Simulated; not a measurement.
# WCH₂ (triplet): one geometry, many settings

What do other methods and options give for WCH₂ (triplet) at this geometry, and how long do they take?

Method: the settings change from run to run; program: unnamed code, Gaussian basis.

20 further runs of the same task are left out: 1 for a known fault of the program, 9 that didn't finish, 10 set aside as unsound or not needed.

### Step 1. What is computed

The geometry is a PBE0/def2-TZVP stationary point (not a proven minimum) of the parent state, kept for this charge and spin. No spin-orbit coupling is included. Elements past krypton take def2 core potentials.

4 atoms, charge 0, spin multiplicity 3.

Atoms are counted from 1 here; the program's logs count them from 0.

Bond lengths: W1–C2 1.835 Å, C2–H3 1.090 Å, C2–H4 1.090 Å. Angles: W1–C2–H3 120.6°, W1–C2–H4 120.6°, H3–C2–H4 118.8°.

Geometry (Å):

```xyz
4
CH2W
W     0.0000    0.0000    0.1358
C     0.0000    0.0000   -1.6996
H     0.0000   -0.9388   -2.2543
H     0.0000    0.9388   -2.2543
```

### Step 2. MP2 on UHF/def2-SVP

File in.yaml:

```yaml
crystal:
  periodic: [false, false, false]
  atoms:
    - {symbol: W, position_ang: [0.000000, 0.000000, 0.135754]}
    - {symbol: C, position_ang: [0.000000, 0.000000, -1.699551]}
    - {symbol: H, position_ang: [0.000000, -0.938755, -2.254253]}
    - {symbol: H, position_ang: [0.000000, 0.938755, -2.254253]}
basis:
  gaussian: {orbitals: def2-SVP}
magnetization: {spin_polarized: true, initial_magnetization: 2}
correlation: {method: mp2, electrons: outside_noble_gas}
output: {forces: true}
```

Launch:

```console
$ dft run in.yaml --threads 1 --pin off --events-out ev --progress --plain --max-ram 2393MiB
```

Standard output, cut to the lines that bear on the results:

```text
Functional definition: HF
  name "HF"
  cite "Fock, Z. Phys. 61, 126 (1930) doi:10.1007/BF01340294"
  parent pbe
[...]
569 factors; integrals over basis functions are off by at most 1.2e-3 eV
[...]
mean field -2863.91027091 eV, -105.2467612278 hartree, gradient 4.3e-6 eV, S^2 3.136716; 27 other end points of the search recorded, 0 dependent functions left out
5 core orbitals not correlated: weight in the atoms' cores, before any rotation towards them, 0.995 or more for the frozen orbitals, at most 0.003 for the correlated occupied ones
reference -2863.91027091 eV, -105.2467612278 hartree; 7, 5 occupied and 44, 46 virtual orbitals, 569 factors
second order -6.39726821 eV of doubles, -0.00000000 eV of singles
[...]
WARN: the results are in doubt because the forces break the atoms' symmetry
Total energy: -2870.30753912 eV, -105.4818564982 hartree
Atom 0 at     0.000000     0.000000     0.135754 Å, force    -0.000000    -0.009941     0.084267 eV/Å
Atom 1 at     0.000000     0.000000    -1.699551 Å, force     0.000000     0.011916     0.404215 eV/Å
Atom 2 at     0.000000    -0.938755    -2.254253 Å, force     0.000000    -0.300570    -0.235108 eV/Å
Atom 3 at     0.000000     0.938755    -2.254253 Å, force    -0.000000     0.298596    -0.253375 eV/Å
Dipole moment:    -0.000000     0.022529     0.325935 e Å
In doubt: the forces break the atoms' symmetry
```

It took 6 s on 1 thread of Arm Neoverse V2, shared host.

From the report: ⟨S²⟩ of the determinant 3.137 (pure triplet: 2.00). The determinant is far from a pure spin state, so its energy mixes those of several spin states (harmless only where they are near-degenerate, as at dissociation). Mind the lines of doubt at the end of the log.

### Step 3. BCCD on ROHF/def2-SVP

in.yaml, as its differences from that of step 2:

```diff
@@ -9,4 +9,4 @@
   gaussian: {orbitals: def2-SVP}
-magnetization: {spin_polarized: true, initial_magnetization: 2}
-correlation: {method: mp2, electrons: outside_noble_gas}
+magnetization: {spin_polarized: false, initial_magnetization: 2}
+correlation: {method: bccd, electrons: outside_noble_gas}
 output: {forces: true}
```

Same command.

Standard output, cut to the lines that bear on the results:

```text
Functional definition: HF
  name "HF"
  cite "Fock, Z. Phys. 61, 126 (1930) doi:10.1007/BF01340294"
  parent pbe
[...]
569 factors; integrals over basis functions are off by at most 1.2e-3 eV
[...]
mean field -2863.04824072 eV, -105.2150822026 hartree, gradient 3.0e-6 eV, S^2 2.000000; 43 other end points of the search recorded, 0 dependent functions left out
[...]
determinant -2863.04824072 eV, -105.2150822026 hartree, with singles and doubles -2871.15750757 eV, -105.5130922626 hartree
determinant -2863.04703353 eV, -105.2150378393 hartree, with singles and doubles -2871.17347928 eV, -105.5136792122 hartree
determinant -2863.02543468 eV, -105.2142440961 hartree, with singles and doubles -2871.16242987 eV, -105.5132731541 hartree
determinant -2862.99407205 eV, -105.2130915407 hartree, with singles and doubles -2871.18903410 eV, -105.5142508414 hartree
[...]
unrestricted determinant -2863.91027091 eV, -105.2467612278 hartree, S^2 3.1367
5 core orbitals not correlated: weight in the atoms' cores, before any rotation towards them, 0.995 or more for the frozen orbitals, at most 0.002 for the correlated occupied ones
reference -2862.99407205 eV, -105.2130915407 hartree; 7, 5 occupied and 44, 46 virtual orbitals, 569 factors
second order -7.68402918 eV of doubles, -0.05437355 eV of singles
cycle   1  -8.15765982 eV  change    4.4e-2 eV  update   2.5e-2
[...]
cycle  18  -8.17472474 eV  change   -6.5e-7 eV  update   1.5e-6
[...]
Total energy: -2871.16879679 eV, -105.5135071339 hartree
Atom 0 at     0.000000     0.000000     0.135754 Å, force    -0.000000     0.000000     1.448564 eV/Å
Atom 1 at     0.000000     0.000000    -1.699551 Å, force    -0.000000     0.000000    -1.057828 eV/Å
Atom 2 at     0.000000    -0.938755    -2.254253 Å, force    -0.000000    -0.290132    -0.195368 eV/Å
Atom 3 at     0.000000     0.938755    -2.254253 Å, force     0.000000     0.290132    -0.195368 eV/Å
Dipole moment:    -0.000000    -0.000000     0.003003 e Å
```

Run time: 42 s. Hardware: 1 thread of Arm Neoverse V2, shared host; peak memory 0.3 GiB.

From the report: correlation -8.1747 eV; largest double amplitude 0.10.

### Step 4. CCSD(T) on UHF/def2-mTZVP

in.yaml, as its differences from that of step 3:

```diff
@@ -8,5 +8,4 @@
 basis:
-  gaussian: {orbitals: def2-SVP}
-magnetization: {spin_polarized: false, initial_magnetization: 2}
-correlation: {method: bccd, electrons: outside_noble_gas}
-output: {forces: true}
+  gaussian: {orbitals: def2-mTZVP}
+magnetization: {spin_polarized: true, initial_magnetization: 2}
+correlation: {method: ccsd_t, electrons: outside_noble_gas}
```

Same command.

Standard output, cut to the lines that bear on the results:

```text
Functional definition: HF
  name "HF"
  cite "Fock, Z. Phys. 61, 126 (1930) doi:10.1007/BF01340294"
  parent pbe
[...]
657 factors; integrals over basis functions are off by at most 1.1e-3 eV
[...]
mean field -2864.65244492 eV, -105.2740356196 hartree, gradient 8.1e-6 eV, S^2 3.165716; 40 other end points of the search recorded, 0 dependent functions left out
determinant -2864.65244492 eV, -105.2740356196 hartree, with singles and doubles -2871.07707851 eV, -105.5101365494 hartree
determinant -2864.60278624 eV, -105.2722106967 hartree, with singles and doubles -2871.08824166 eV, -105.5105467874 hartree
determinant -2864.48289096 eV, -105.2678046266 hartree, with singles and doubles -2871.06800563 eV, -105.5098031270 hartree
determinant -2864.45317292 eV, -105.2667125087 hartree, with singles and doubles -2870.96513080 eV, -105.5060225470 hartree
[...]
determinant -2864.45317292 eV, -105.2667125087 hartree, with singles and doubles -2871.05385148 eV, -105.5092829716 hartree
determinant -2864.38010482 eV, -105.2640273054 hartree, with singles and doubles -2871.06422887 eV, -105.5096643338 hartree
determinant -2864.37405628 eV, -105.2638050257 hartree, with singles and doubles -2871.04262831 eV, -105.5088705278 hartree
5 core orbitals not correlated: weight in the atoms' cores, before any rotation towards them, 0.994 or more for the frozen orbitals, at most 0.003 for the correlated occupied ones
reference -2864.60278624 eV, -105.2722106967 hartree; 7, 5 occupied and 49, 51 virtual orbitals, 657 factors
second order -5.36134967 eV of doubles, -0.00000000 eV of singles
cycle   1  -6.55261483 eV  change    1.3e-6 eV  update   3.7e-6
perturbative correction -0.38350733 eV, -0.0140936343 hartree
WARN: the results are in doubt because among natural orbitals the method converges to other amplitudes
Total energy: -2871.53890839 eV, -105.5271084843 hartree
In doubt: among natural orbitals the method converges to other amplitudes
```

Run time: 47 s. Hardware: 1 thread of Arm Neoverse V2, shared host.

From the report: ⟨S²⟩ of the determinant 3.156 (pure triplet: 2.00); correlation -6.9361 eV; T1 0.071; largest double amplitude 0.20. The determinant is far from a pure spin state, so its energy mixes those of several spin states (harmless only where they are near-degenerate, as at dissociation). The program marks this result as in doubt; its last lines say why.

### Step 5. All runs side by side

Where basis and cores are those of an earlier RCCSDT(Q)/def2-SVP run (-2871.7017 eV), and the state is the same kind, the miss against it is given. † marks a result that the program doubts.

```tsv
level	correlated	functions	energy (eV)	from RCCSDT(Q) (meV)	time
MP2 on UHF/def2-SVP †	outside noble gas	56	-2870.3075	1394.1	6 s
BCCD on ROHF/def2-SVP	outside noble gas	56	-2871.1688	532.9	42 s
CCSD(T) on UHF/def2-mTZVP †	outside noble gas	61	-2871.5389		47 s
```

### Step 6. Summary of results

| quantity | value |
| --- | --- |
| runs | 3 |
| quickest | MP2 on UHF/def2-SVP †, 6 s |
| slowest | CCSD(T) on UHF/def2-mTZVP †, 47 s |

Total energies in different bases, with other cores or another treatment of relativity can't be set against each other. CCSD(T) on UHF/def2-mTZVP † took 8 times as long as MP2 on UHF/def2-SVP †; the jobs differ in more than the method. Among the correlated runs with a miss given, it spans +533 to +1394 meV.
